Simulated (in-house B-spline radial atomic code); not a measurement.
# Mt⁶⁴⁺: ionisation energy by several methods

How far do functionals differ on the ionisation energy of Mt⁶⁴⁺? Each run solves Mt⁶⁴⁺ and then the next ion ([Kr] 4d8).

Method: scalar-relativistic (X2C), several functionals, spin-polarised, exact exchange averaged over the configuration; spherical all-electron atom at the radial basis limit. Code: in-house B-spline radial atomic code version 1.

### Step 1. What is computed

| Quantity | Value |
| --- | --- |
| element | meitnerium (Z = 109) |
| charge | +64 |
| electrons | 45 |
| configuration | [Kr] 4d9 |
| nucleus | Fermi, rms radius 6.020 fm |

The outer shells:

[Kr] 4d9
```
[Kr] core
4d [↑↓][↑↓][↑↓][↑↓][↑ ]
```

Where spins are not typed, each open shell is filled with up spins first.

### Step 2. TPSSh, a global hybrid

The run's settings:

```ini
Z = 109
electrons = 45.0
configuration = [Kr] 4d9
hamiltonian = x2c
method = tpssh
spin_polarised = True
nucleus = fermi
rms_radius = 6.019619753085271
mass_number = 277
atomic_mass = 277.153525
speed_of_light = 137.035999084
exact_exchange = averaged over the configuration
```

Command:

```sh
$ python run_scf.py task.json out
```

task.json lists these runs, among others, and the program works through them in turn.

The program writes no log. Results of the run, from its result record (rounded, main fields):

```text
{
  "status": "converged",
  "scf [iteration, energy, orbital gradient]": [
    [1, -40377.3736936, 0.186],
    [2, -40377.3820544, 0.00162],
    [3, -40377.382057, 0.000749],
    [4, -40377.3820575, 0.00035],
    [5, -40377.3820576, 4.27e-05],
    [6, -40377.3820576, 1.1e-05],
    [7, -40377.3820576, 6.2e-06],
    [8, -40377.3820576, 8.24e-07]
  ],
  "energy [hartree]": {"total": -40377.3820576, "kinetic": 57182.0153782, "nuclear": -104537.494484, "coulomb": 7497.68956016, "exact_exchange": -50.9599416311, "xc": -468.632569928},
  "orbitals [hartree, bohr; first row names the columns]": [
    ["name", "occ", "eps", "<r>", "<r^2>", "<1/r>", "r_max"],
    ["1s up", 1.0, -6661.671, 0.0092866, 0.00013037, 215.34, 0.0045192],
    ["1s down", 1.0, -6661.6709, 0.0092866, 0.00013037, 215.34, 0.0045192],
    ["2s up", 1.0, -1445.7496, 0.042094, 0.0021806, 53.491, 0.035893],
    ["2s down", 1.0, -1445.6858, 0.042093, 0.0021805, 53.493, 0.035892],
    ["2p up", 3.0, -1154.989, 0.041863, 0.0021767, 31.573, 0.031826],
    ["2p down", 3.0, -1154.9237, 0.041861, 0.0021765, 31.574, 0.031824],
    ["3s up", 1.0, -481.80145, 0.11112, 0.014309, 18.206, 0.10407],
    ["3s down", 1.0, -481.77198, 0.11112, 0.014308, 18.205, 0.10408],
    ["3p up", 3.0, -402.88801, 0.11841, 0.016395, 12.515, 0.11024],
    ["3p down", 3.0, -402.85423, 0.1184, 0.016392, 12.515, 0.11024],
    ["3d up", 5.0, -346.72848, 0.11023, 0.014147, 10.831, 0.09168],
    ["3d down", 5.0, -346.66174, 0.11024, 0.014151, 10.829, 0.091702],
    ["4s up", 1.0, -218.28422, 0.2277, 0.058684, 8.0506, 0.22426],
    ["4s down", 1.0, -218.11149, 0.22771, 0.058688, 8.0506, 0.22424],
    ["4p up", 3.0, -190.17527, 0.24575, 0.068707, 6.0868, 0.24288],
    ["4p down", 3.0, -189.99957, 0.24579, 0.06873, 6.0852, 0.24287],
    ["4d up", 5.0, -168.09703, 0.24803, 0.070561, 5.3985, 0.2422],
    ["4d down", 4.0, -167.94138, 0.24807, 0.070588, 5.3984, 0.24221]
  ],
  "sum_r [bohr^k]": {"-1": 1048.112, "1": 6.551431, "2": 1.450988},
  "radius_at_0.001 [bohr]": 0.7221,
  "radius_enclosing_fraction [bohr]": {"0.5": 0.1178, "0.9": 0.2974, "0.99": 0.4213},
  "slater [hartree]": {
    "F0(4p up,4p up)": 3.649,
    "F2(4p up,4p up)": 1.8666,
    "F0(4p up,4p down)": 3.6487,
    "F2(4p up,4p down)": 1.8665,
    "F0(4p up,4d up)": 3.6259,
    "F2(4p up,4d up)": 1.8297,
    "G1(4p up,4d up)": 2.2807,
    "G3(4p up,4d up)": 1.4587,
    "F0(4p up,4d down)": 3.6256,
    "F2(4p up,4d down)": 1.8293,
    "F0(4p down,4p down)": 3.6484,
    "F2(4p down,4p down)": 1.8664,
    "F0(4p down,4d up)": 3.6256,
    "F2(4p down,4d up)": 1.8296,
    "F0(4p down,4d down)": 3.6253,
    "F2(4p down,4d down)": 1.8292,
    "G1(4p down,4d down)": 2.2803,
    "G3(4p down,4d down)": 1.4584,
    "F0(4d up,4d up)": 3.6167,
    "F2(4d up,4d up)": 1.8236,
    "F4(4d up,4d up)": 1.2426,
    "F0(4d up,4d down)": 3.6164,
    "F2(4d up,4d down)": 1.8233,
    "F4(4d up,4d down)": 1.2423,
    "F0(4d down,4d down)": 3.6162,
    "F2(4d down,4d down)": 1.823,
    "F4(4d down,4d down)": 1.2421
  },
  "ionisation_energy [hartree]": 169.432323
}
```

It took 0.74 s on 1 thread, shared host.

The run also solves the next ion with the same method; the record keeps the difference, ionisation_energy. radius_at_0.001 is where the density falls to 0.001 electrons per bohr³. Meta-GGA runs start from a PBE run whose iterations are not counted.

Radial density 4πr²n(r) and radial functions P(r) = rR(r):

```tsv
r (bohr)	4πr²n	4p down	4d down
0.000928	93.74	0.0385	0.0002
0.00133	121.4	0.0607	0.0004
0.00191	151.1	0.0967	0.0011
0.00273	177.0	0.1533	0.0026
0.00392	192.2	0.2433	0.0064
0.00561	188.3	0.3782	0.0154
0.00805	165.9	0.5713	0.0371
0.0115	144.2	0.8111	0.0862
0.0165	155.6	1.0473	0.1938
0.0237	204.4	1.1271	0.4082
0.0340	225.6	0.8039	0.7717
0.0487	185.0	-0.0834	1.2354
0.0698	187.5	-1.1915	1.5053
0.100	206.1	-1.3936	1.0040
0.143	113.8	0.1512	-0.5254
0.206	98.96	2.1215	-2.0930
0.295	69.96	2.0613	-2.0190
0.423	9.246	0.7152	-0.7948
0.606	0.1391	0.0762	-0.1064
0.868	0.0001106	0.0016	-0.0032
```

Clear maxima of the radial density (full grid of the record): 0.0047, 0.034, 0.084, 0.21 bohr.

### Step 3. PBE0, a global hybrid

Settings: those of step 2 with these lines changed.

```diff
@@ -4,3 +4,3 @@
 hamiltonian = x2c
-method = tpssh
+method = pbe0
 spin_polarised = True
```

Main fields:

```text
{
  "status": "converged",
  "iterations": 8,
  "energy [hartree]": {"total": -40378.1058036, "kinetic": 57185.421806, "nuclear": -104541.253129, "coulomb": 7497.78171509, "exact_exchange": -127.401905175, "xc": -392.654290933},
  "orbitals [hartree, bohr; first row names the columns]": [
    ["name", "occ", "eps", "<r>"],
    ["1s up", 1.0, -6666.2136, 0.0092864],
    ["1s down", 1.0, -6666.2122, 0.0092864],
    ["2s up", 1.0, -1447.9447, 0.042096],
    ["2s down", 1.0, -1447.8646, 0.042095],
    ["2p up", 3.0, -1156.8256, 0.041867],
    ["2p down", 3.0, -1156.744, 0.041865],
    ["3s up", 1.0, -482.81597, 0.11113],
    ["3s down", 1.0, -482.77493, 0.11112],
    ["3p up", 3.0, -403.74007, 0.11841],
    ["3p down", 3.0, -403.69531, 0.11839],
    ["3d up", 5.0, -347.46086, 0.11019],
    ["3d down", 5.0, -347.38085, 0.11022],
    ["4s up", 1.0, -218.74985, 0.22768],
    ["4s down", 1.0, -218.5527, 0.22768],
    ["4p up", 3.0, -190.54106, 0.24575],
    ["4p down", 3.0, -190.33009, 0.24579],
    ["4d up", 5.0, -168.36995, 0.24804],
    ["4d down", 4.0, -168.21061, 0.24806]
  ],
  "sum_r [bohr^k]": {"-1": 1048.165, "1": 6.5511, "2": 1.450886},
  "ionisation_energy [hartree]": 169.445971
}
```

Wall time 0.74 s (1 thread, shared host).

### Step 4. M06-2X, a global hybrid

Settings: those of step 3 with these lines changed.

```diff
@@ -4,3 +4,3 @@
 hamiltonian = x2c
-method = pbe0
+method = m062x
 spin_polarised = True
```

Main fields:

```text
{
  "status": "converged",
  "iterations": 31,
  "energy [hartree]": {"total": -40381.0518641, "kinetic": 57183.3584091, "nuclear": -104540.217244, "coulomb": 7498.30115542, "exact_exchange": -275.177136596, "xc": -247.31704794},
  "orbitals [hartree, bohr; first row names the columns]": [
    ["name", "occ", "eps", "<r>"],
    ["1s up", 1.0, -6679.4592, 0.0092849],
    ["1s down", 1.0, -6679.4582, 0.0092849],
    ["2s up", 1.0, -1451.6108, 0.04211],
    ["2s down", 1.0, -1451.5442, 0.04211],
    ["2p up", 3.0, -1160.1999, 0.041866],
    ["2p down", 3.0, -1160.116, 0.041865],
    ["3s up", 1.0, -484.37548, 0.11122],
    ["3s down", 1.0, -484.31504, 0.11121],
    ["3p up", 3.0, -405.2172, 0.11846],
    ["3p down", 3.0, -405.15311, 0.11844],
    ["3d up", 5.0, -348.70589, 0.11015],
    ["3d down", 5.0, -348.61156, 0.11022],
    ["4s up", 1.0, -219.46011, 0.22766],
    ["4s down", 1.0, -219.24618, 0.22764],
    ["4p up", 3.0, -191.1293, 0.24574],
    ["4p down", 3.0, -190.87394, 0.24578],
    ["4d up", 5.0, -168.83826, 0.24794],
    ["4d down", 4.0, -168.69643, 0.24791]
  ],
  "sum_r [bohr^k]": {"-1": 1048.128, "1": 6.550114, "2": 1.450513},
  "ionisation_energy [hartree]": 169.448621
}
```

It took 4.2 s on 1 thread, shared host.

### Step 5. Results

| method | rung | total energy (hartree) | ΔSCF (eV) | −ε highest (eV) | ΔSCF less tabulated (eV) |
| --- | --- | --- | --- | --- | --- |
| TPSSh | global hybrid | -40377.3821 | 4610.49 | 4569.92 (4d down) | +59.49 |
| PBE0 | global hybrid | -40378.1058 | 4610.86 | 4577.24 (4d down) | +59.86 |
| M06-2X | global hybrid | -40381.0519 | 4610.93 | 4590.46 (4d down) | +59.93 |

What this shows: Tables give 4551 ± 24 eV (tabulated theoretical; NIST Atomic Spectra Database) for the ionisation energy. TPSSh misses by +59.49 eV, the least, and M06-2X by +59.93 eV (1.3 %), the most. All methods miss on the same side by much the same amount, which points to something that they share. Relativistic terms that these runs lack can be as large as the gaps between close methods, so the nearest may be so by luck. Spin-orbit coupling is left out. Open shells are averaged (over orientations, and over spins where the run is restricted), while tables refer to the lowest levels.

Cost against accuracy (CPU time on one thread of a shared host; * marks runs that also wrote radial tables):

| method | CPU time | miss (eV) |
| --- | --- | --- |
| TPSSh* | 0.74 s | +59.49 |
| PBE0* | 0.74 s | +59.86 |
| M06-2X | 4.2 s | +59.93 |
